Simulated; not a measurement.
# Cl3GaH2S: one molecule under many settings, part 2 of 2

Gaussian basis; the settings change from run to run.

**7. revPBE/def2-mTZVPP**

Options: coordinates scaled by 1.05, high accuracy, the search for lower states set to full.

in.yaml reads:

```yaml
crystal:
  periodic: [false, false, false]
  atoms:
    - {symbol: S, position_ang: [-0.893466, 0.807357, 1.118278]}
    - {symbol: Ga, position_ang: [0.421843, -0.866283, -0.451167]}
    - {symbol: Cl, position_ang: [1.800982, -1.768988, 1.081580]}
    - {symbol: Cl, position_ang: [-1.319842, -2.087428, -1.188413]}
    - {symbol: Cl, position_ang: [1.334112, 0.595437, -1.910312]}
    - {symbol: H, position_ang: [-1.463910, 1.537371, 0.051563]}
    - {symbol: H, position_ang: [0.184543, 1.711028, 1.250591]}
basis:
  gaussian: {orbitals: def2-mTZVPP}
hamiltonian: {xc: {name: revPBE}}
accuracy: high
scf: {lower_state_search: full}
output: {forces: true}
```

Started as:

```
$ dft run in.yaml --threads 4 --pin off --events-out ev --progress --plain --max-ram 10444MiB
```

Standard output, cut to the lines that bear on the results:

```text
Functional definition: revPBE
  name "revPBE"
  cite "Zhang & Yang, Phys. Rev. Lett. 80, 890 (1998) doi:10.1103/PhysRevLett.80.890"
  cite "Perdew, Burke & Ernzerhof, Phys. Rev. Lett. 77, 3865 (1996) doi:10.1103/PhysRevLett.77.3865"
[...]
2869 factors; integrals over basis functions are off by at most 2.1e-8 eV
[...]
mean field -100807.08031672 eV, -3704.5918721462 hartree, gradient 4.4e-8 eV, S^2 0.000000; 0 other end points of the search recorded, 0 dependent functions left out
[...]
reference -100807.08032084 eV, -3704.5918722977 hartree; 50, 50 occupied and 104, 104 virtual orbitals, 2869 factors
Total energy: -100807.08032084 eV, -3704.5918722977 hartree
Atom 0 at    -0.893466     0.807357     1.118278 Å, force     0.467319     1.097060    -0.801606 eV/Å
Atom 1 at     0.421843    -0.866283    -0.451167 Å, force     0.114767    -0.124737    -0.145025 eV/Å
Atom 2 at     1.800982    -1.768988     1.081580 Å, force    -0.532579     0.347831    -0.570708 eV/Å
Atom 3 at    -1.319842    -2.087428    -1.188413 Å, force     0.654959     0.469880     0.291913 eV/Å
Atom 4 at     1.334112     0.595437    -1.910312 Å, force    -0.339754    -0.537116     0.542318 eV/Å
Atom 5 at    -1.463910     1.537371     0.051563 Å, force     0.498901    -0.554563     0.837350 eV/Å
Atom 6 at     0.184543     1.711028     1.250591 Å, force    -0.863614    -0.698356    -0.154243 eV/Å
Dipole moment:    -0.427198     0.824020     0.470529 e Å
```

It took 8.5 s on 4 threads of AMD EPYC 7R43, shared host.

Largest force 1.437 eV/Å, dipole 5.00 D.

**8. wB97X-V/cc-pVDZ**

This run has high accuracy.

in.yaml reads:

```yaml
crystal:
  periodic: [false, false, false]
  atoms:
    - {symbol: S, position_ang: [-0.850920, 0.768912, 1.065027]}
    - {symbol: Ga, position_ang: [0.401755, -0.825032, -0.429683]}
    - {symbol: Cl, position_ang: [1.715221, -1.684750, 1.030076]}
    - {symbol: Cl, position_ang: [-1.256993, -1.988027, -1.131822]}
    - {symbol: Cl, position_ang: [1.270583, 0.567083, -1.819344]}
    - {symbol: H, position_ang: [-1.394200, 1.464163, 0.049108]}
    - {symbol: H, position_ang: [0.175755, 1.629550, 1.191039]}
basis:
  gaussian: {orbitals: cc-pVDZ}
hamiltonian: {xc: {name: wB97X-V}}
accuracy: high
output: {forces: true}
```

The command is unchanged.

Standard output, cut to the lines that bear on the results:

```text
Functional definition: wB97X-V
  name "wB97X-V"
  cite "Mardirossian & Head-Gordon, Phys. Chem. Chem. Phys. 16, 9904 (2014) doi:10.1039/C3CP54374A"
  cite "Becke, J. Chem. Phys. 107, 8554 (1997) doi:10.1063/1.475007"
  cite "Vydrov & Van Voorhis, J. Chem. Phys. 133, 244103 (2010) doi:10.1063/1.3521275"
[...]
      + integral(e_c_pw_opposite_spin*poly(b97_u_opposite, cos0, cos1)) + vv10(b, c)
2511 factors; integrals over basis functions are off by at most 4.4e-9 eV
458 factors; integrals over basis functions are off by at most 1.6e-9 eV
[...]
mean field -100806.55619347 eV, -3704.5726109721 hartree, gradient 3.5e-8 eV, S^2 0.000000; 0 other end points of the search recorded, 0 dependent functions left out
[...]
reference -100806.55619330 eV, -3704.5726109657 hartree; 50, 50 occupied and 59, 59 virtual orbitals, 2511 factors
Total energy: -100806.55619330 eV, -3704.5726109657 hartree
Atom 0 at    -0.850920     0.768912     1.065027 Å, force    -0.074001    -0.212237     0.133245 eV/Å
Atom 1 at     0.401755    -0.825032    -0.429683 Å, force    -0.002320    -0.052515     0.003074 eV/Å
Atom 2 at     1.715221    -1.684750     1.030076 Å, force     0.082599    -0.047182     0.089017 eV/Å
Atom 3 at    -1.256993    -1.988027    -1.131822 Å, force    -0.098307    -0.063766    -0.044597 eV/Å
Atom 4 at     1.270583     0.567083    -1.819344 Å, force     0.036131     0.095061    -0.063243 eV/Å
Atom 5 at    -1.394200     1.464163     0.049108 Å, force    -0.143526     0.122439    -0.183242 eV/Å
Atom 6 at     0.175755     1.629550     1.191039 Å, force     0.199424     0.158201     0.065746 eV/Å
Dipole moment:    -0.413856     0.848927     0.448647 e Å
```

Run time: 28 s. Hardware: 4 threads of AMD EPYC 7R43, shared host; peak memory 0.9 GiB.

Largest force 0.263 eV/Å, dipole 5.02 D.

**9. MP2/aug-pcseg-2**

Set apart from the defaults: atoms shaken by 0.03 Å, a grid of angular degree 47, high accuracy.

in.yaml reads:

```yaml
crystal:
  periodic: [false, false, false]
  atoms:
    - {symbol: S, position_ang: [-0.831279, 0.757545, 1.085191]}
    - {symbol: Ga, position_ang: [0.409696, -0.896170, -0.401343]}
    - {symbol: Cl, position_ang: [1.770349, -1.685969, 1.017109]}
    - {symbol: Cl, position_ang: [-1.264152, -1.949888, -1.093249]}
    - {symbol: Cl, position_ang: [1.291918, 0.565749, -1.812135]}
    - {symbol: H, position_ang: [-1.429351, 1.415183, 0.017940]}
    - {symbol: H, position_ang: [0.207093, 1.604067, 1.203255]}
basis:
  gaussian: {orbitals: aug-pcseg-2, final_grid: {core_spheres: 20, valence_spheres: 16, degree: 47}}
hamiltonian: {xc: {name: HF}}
correlation: {method: mp2}
accuracy: high
output: {forces: true}
```

Launched as before.

Standard output, cut to the lines that bear on the results:

```text
Functional definition: HF
  name "HF"
  cite "Fock, Z. Phys. 61, 126 (1930) doi:10.1007/BF01340294"
  parent pbe
[...]
4693 factors; integrals over basis functions are off by at most 3.9e-9 eV
[...]
mean field -100701.30200923 eV, -3700.7045910451 hartree, gradient 7.1e-8 eV, S^2 0.000000; 0 other end points of the search recorded, 0 dependent functions left out
29 core orbitals not correlated: weight in the atoms' cores, before any rotation towards them, 1.000 or more for the frozen orbitals, at most 0.000 for the correlated occupied ones
reference -100701.30200923 eV, -3700.7045910451 hartree; 21, 21 occupied and 255, 255 virtual orbitals, 4693 factors
second order -24.42026305 eV of doubles, -0.00000000 eV of singles
[...]
Total energy: -100725.72227228 eV, -3701.6020191596 hartree
Atom 0 at    -0.831279     0.757545     1.085191 Å, force    -0.354994     0.399366    -0.847152 eV/Å
Atom 1 at     0.409696    -0.896170    -0.401343 Å, force     0.633189     1.320608    -0.417806 eV/Å
Atom 2 at     1.770349    -1.685969     1.017109 Å, force     0.083480    -0.141583     0.127443 eV/Å
Atom 3 at    -1.264152    -1.949888    -1.093249 Å, force    -0.457014    -0.402650    -0.206531 eV/Å
Atom 4 at     1.291918     0.565749    -1.812135 Å, force    -0.382594    -0.639095     0.583161 eV/Å
Atom 5 at    -1.429351     1.415183     0.017940 Å, force     0.701955    -0.489465     0.946685 eV/Å
Atom 6 at     0.207093     1.604067     1.203255 Å, force    -0.224022    -0.047181    -0.185799 eV/Å
Dipole moment:    -0.443261     0.628870     0.470303 e Å
```

Run time: 2 min. Hardware: 4 threads of AMD EPYC 7R43, shared host; peak memory 3.1 GiB.

Largest force 1.523 eV/Å, dipole 4.33 D.

**10. B97M-V/def2-SVP**

Set apart from the defaults: charge +1, multiplicity 2, restricted open-shell orbitals, a grid of angular degree 23, high accuracy.

in.yaml reads:

```yaml
crystal:
  periodic: [false, false, false]
  atoms:
    - {symbol: S, position_ang: [-0.850920, 0.768912, 1.065027]}
    - {symbol: Ga, position_ang: [0.401755, -0.825032, -0.429683]}
    - {symbol: Cl, position_ang: [1.715221, -1.684750, 1.030076]}
    - {symbol: Cl, position_ang: [-1.256993, -1.988027, -1.131822]}
    - {symbol: Cl, position_ang: [1.270583, 0.567083, -1.819344]}
    - {symbol: H, position_ang: [-1.394200, 1.464163, 0.049108]}
    - {symbol: H, position_ang: [0.175755, 1.629550, 1.191039]}
basis:
  gaussian: {orbitals: def2-SVP, final_grid: {core_spheres: 8, valence_spheres: 7, degree: 23}}
total_charge: 1
magnetization: {spin_polarized: false, initial_magnetization: 1}
hamiltonian: {xc: {name: B97M-V}}
accuracy: high
output: {forces: true}
```

The command is unchanged.

Standard output, cut to the lines that bear on the results:

```text
Functional definition: B97M-V
  name "B97M-V"
  cite "Mardirossian & Head-Gordon, J. Chem. Phys. 142, 074111 (2015) doi:10.1063/1.4907719"
  cite "Becke, J. Chem. Phys. 107, 8554 (1997) doi:10.1063/1.475007"
  cite "Vydrov & Van Voorhis, J. Chem. Phys. 133, 244103 (2010) doi:10.1063/1.3521275"
  # Of w^i u^j: cxij and so on, Table III.
[...]
  gx(w, u) = cx00 + cx01*u + cx02*u^2 + (cx10 + cx11*u)*w
  gss(w, u) = css00 + css02*u^2 + css10*w + (css32*w^3 + css42*w^4)*u^2
  gos(w, u) = cos00 + cos01*u + cos03*u^3 + cos10*w + cos32*w^3*u^2
[...]
      + integral(e_c_pw_mod_opposite_spin*gos(b97_w_opposite, b97_u_opposite)) + vv10(b, c)
2248 factors; integrals over basis functions are off by at most 3.8e-8 eV
[...]
mean field -100764.46991724 eV, -3703.0259688479 hartree, gradient 7.0e-8 eV, S^2 0.750000; 12 other end points of the search recorded, 0 dependent functions left out
[...]
reference -100764.46992279 eV, -3703.0259690517 hartree; 50, 49 occupied and 64, 65 virtual orbitals, 2248 factors
Total energy: -100764.46992279 eV, -3703.0259690517 hartree
Atom 0 at    -0.850920     0.768912     1.065027 Å, force     0.014047    -0.170859    -0.004994 eV/Å
Atom 1 at     0.401755    -0.825032    -0.429683 Å, force    -0.242201     0.292463     0.275544 eV/Å
Atom 2 at     1.715221    -1.684750     1.030076 Å, force     0.312982    -0.243071     0.192129 eV/Å
Atom 3 at    -1.256993    -1.988027    -1.131822 Å, force    -0.240326    -0.296068    -0.202193 eV/Å
Atom 4 at     1.270583     0.567083    -1.819344 Å, force     0.199315     0.130067    -0.279648 eV/Å
Atom 5 at    -1.394200     1.464163     0.049108 Å, force    -0.156495     0.130764    -0.083205 eV/Å
Atom 6 at     0.175755     1.629550     1.191039 Å, force     0.112678     0.156704     0.102366 eV/Å
Dipole moment:    -0.309865     0.727089     0.325100 e Å
```

Wall time 53 s (4 threads of AMD EPYC 7R43, shared host).

Largest force 0.469 eV/Å.

**11. The runs in one table**

| level | charge | multiplicity | geometry | functions | energy (eV) | time |
| --- | --- | --- | --- | --- | --- | --- |
| PBE0/def2-SVPD | 0 | 1 | relaxed | 162 | -100775.228 | 6 s |
| PBE-QIDH/cc-pVTZ-DK | 0 | 1 | shaken | 207 | -101433.199 | 19 s |
| CCSD(T)/aug-cc-pVDZ | 0 | 1 | relaxed | 162 | -100719.965 | 2.4 min |
| B3LYP5/pcseg-2 | 0 | 1 | shaken | 207 | -100813.962 | 8.5 s |
| CCSD/aug-cc-pVDZ | -1 | 2 | relaxed | 162 | -100719.312 | 5.1 min |
| revPBE/def2-mTZVPP | 0 | 1 | scaled | 154 | -100807.080 | 8.5 s |
| wB97X-V/cc-pVDZ | 0 | 1 | relaxed | 109 | -100806.556 | 28 s |
| MP2/aug-pcseg-2 | 0 | 1 | shaken | 305 | -100725.722 | 2 min |
| B97M-V/def2-SVP | 1 | 2 | relaxed | 114 | -100764.470 | 53 s |

**12. What came out**

The summary covers parts 1 to 2.

| quantity | value |
| --- | --- |
| runs | 9 |
| quickest | PBE0/def2-SVPD, 6 s |
| slowest | CCSD/aug-cc-pVDZ, 5.1 min |
| spread of total energies, same state and geometry | 86.6 eV |
| dipole, same state and geometry | 4.77 to 5.02 D |

**Reading.** Run time spans a factor of 51, from PBE0/def2-SVPD to CCSD/aug-cc-pVDZ. The jobs differ in tasks and options as well as level. At the PBE0-D4/def2-TZVP geometry and in the same state, runs without warnings or point charges leave forces up to 0.30 eV/Å (PBE0/def2-SVPD), against 38.3 eV/Å where the atoms were moved.
